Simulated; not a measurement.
BIr, 2 atoms in the cell. The typed cell holds 2 atoms: a = 3.042 Å, b = 3.042 Å, c = 2.703 Å, α = 90.00°, β = 90.00°, γ = 120.00°. The cell comes from a database or a generator and needn't be the stable form of this composition. The cell isn't the ideal one: atoms moved at random, drawn with an rms of 0.05 Å.

- Program: an electronic-structure code
- Task: single point
- Functional: PBE
- Potentials or basis: all-electron LAPW, scalar-relativistic
- Cutoff: 309 eV (chosen from the basis error)
- Basis error allowed: 0.001 eV/atom
- k mesh: 10 × 10 × 10
- Occupations: fermi-dirac, width 0.05 eV
- Spin: no spin polarisation

Potentials or basis: all-electron LAPW, scalar-relativistic.

Command:

```sh
$ dft run input.yaml --threads 1 --pin off --max-ram 3072MiB --backend cpu --events-out ev --progress --plain --runs-dir out
```

Hardware: 1 thread of Arm Neoverse V2, with other jobs on the host.

**Question.** Estimate the wall time of this run.

**Answer.** Wall time 2.3 min on 1 thread of Arm Neoverse V2 (shared host), peak memory 1 GiB. Counts: scf iterations 8, plane waves 277, k points 504, bands 28.
